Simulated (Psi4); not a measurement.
# Br2 (bromine) at MS2h/STO-3G (density fitting)

Aim: a geometry optimisation of Br2 (bromine). The job is set up through a Python script.

The results are computed with Psi4 1.11.

4 further runs of the same task are left out: 2 for a known fault of the program, 1 that didn't finish, 1 set aside as unsound or not needed.

**What was measured.**

From Huber and Herzberg, Constants of Diatomic Molecules, for the gas: bond length 2.28105 Å.

How close the calculation comes is told below.

## 1. Starting point

Br2: 2 atoms, total charge 0, spin state singlet. As SMILES, `BrBr`. The shape is that of a GFN2-xTB optimisation. The run starts from this shape.

Bond lengths: Br1–Br2 2.282 Å.

## 2. A geometry optimisation at MS2h/STO-3G (density fitting)

job.py

```python
import psi4

psi4.set_memory('1600 MB')
psi4.set_num_threads(1)
psi4.set_output_file('output.dat', False)

geom = psi4.geometry("""
0 1
Br     0.973120    -0.325440     0.498590
Br    -0.973120     0.325440    -0.498590
symmetry c1
""")

psi4.set_options({
    'basis': 'STO-3G',
    'geom_maxiter': 40,
})

e_tot, wfn = psi4.optimize("ms2h", return_wfn=True)
print(f'ms2h energy: {e_tot:.10f} Eh')
print(geom.to_string(dtype='xyz', units='Angstrom'))
```

Started as:

```
$ python job.py
```

output.dat:

```text
[...]
  Running in c1 symmetry.
[...]
  Nuclear repulsion =  284.112838916209910
[...]
  Multiplicity = 1
[...]
  Nalpha       = 35
  Nbeta        = 35
[...]
    Number of basis functions: 36
[...]
   @DF-RKS iter   1: -5091.78266644022915   -1.83289e+00   3.30576e-03 DIIS/ADIIS
[...]
   @DF-RKS iter   3: -5091.78704074593043   -5.95810e-09   8.78872e-10 DIIS
[...]
    Orbital Energies [Eh]
    ---------------------
    Doubly Occupied:
       1A   -476.959356     2A   -476.959349     3A    -60.325783
       4A    -60.324519     5A    -55.379298     6A    -55.379263
       7A    -55.373173     8A    -55.373173     9A    -55.373164
      10A    -55.373164    11A     -7.990023    12A     -7.988966
      13A     -5.920780    14A     -5.917627    15A     -5.894482
      16A     -5.894482    17A     -5.893471    18A     -5.893471
      19A     -1.585011    20A     -1.584798    21A     -1.578645
      22A     -1.578645    23A     -1.578644    24A     -1.578644
      25A     -1.561553    26A     -1.561553    27A     -1.561523
      28A     -1.561523    29A     -0.715410    30A     -0.576448
      31A     -0.323340    32A     -0.251303    33A     -0.251303
      34A     -0.175692    35A     -0.175692
[...]
  @DF-RKS Final Energy: -5091.78704074593043
   => Energetics <=
    Nuclear Repulsion Energy =            278.1653080223555321
    One-Electron Energy =               -7677.7022034824840375
    Two-Electron Energy =                2475.1304591675075244
    DFT Exchange-Correlation Energy =    -167.3806044533098145
    Empirical Dispersion Energy =           0.0000000000000000
    VV10 Nonlocal Energy =                  0.0000000000000000
    Total Energy =                      -5091.7870407459295166
[...]
 Multipole Moments:
 ------------------------------------------------------------------------------------
     Multipole            Electronic (a.u.)      Nuclear  (a.u.)        Total (a.u.)
 ------------------------------------------------------------------------------------
 L = 1.  Multiply by 2.5417464519 to convert [e a0] to [Debye]
 Dipole X            :          0.0000000            0.0000000            0.0000000
 Dipole Y            :         -0.0000000            0.0000000           -0.0000000
 Dipole Z            :         -0.0000000            0.0000000           -0.0000000
 Magnitude           :                                                    0.0000000
[...]
  -Total Gradient:
     Atom            X                  Y                   Z
    ------   -----------------  -----------------  -----------------
       1        0.000096339389     0.000000000000     0.000000000000
       2       -0.000096339388    -0.000000000000    -0.000000000000
[...]
    Final optimized geometry and variables:
    Molecular point group: c1
    Full point group: D_inf_h
    Geometry (in Angstrom), charge = 0, multiplicity = 1:
    BR           1.165210154493    -0.000000000000    -0.000000000000
    BR          -1.165210154493     0.000000000000     0.000000000000
[...]
```

On the terminal:

```text
Optimizer: Optimization complete!
ms2h energy: -5091.7870407459 Eh
2
0 1 Br2
Br                    1.165210154493     0.000000000000     0.000000000000
Br                   -1.165210154493     0.000000000000     0.000000000000
```

Run time: 4.5 s. Hardware: 1 thread of Intel Xeon 6975P-C (Granite Rapids), shared host; peak memory 0.3 GiB.

Steps, from the record of the run:

```
step  energy from the first frame kept (eV)  largest force (eV/Å)
   0                                 0.0000                1.1216
   1                                -0.0186                0.4993
   2                                -0.0254                0.0522
   3                                -0.0255                0.0050
```

After the run. Bond lengths: Br1–Br2 2.330 Å.

## 3. Summary of results

Level: MS2h/STO-3G (density fitting).

| quantity | value |
| --- | --- |
| total energy at the end | -5091.78704 Eh |
| dipole moment | 0.00 D |
| HOMO energy | -4.78 eV |
| LUMO energy | -0.76 eV |
| HOMO–LUMO gap | 4.02 eV |
| bond length | 2.330 Å |

In words: At the final geometry: Bond lengths: Br1–Br2 2.330 Å. The optimisation took 4 steps and changed the energy by -0.025 eV. Experiment gives 2.281 Å for the bond length (Huber and Herzberg, Constants of Diatomic Molecules), so the computed value is 0.049 Å (2.2 %) too high.
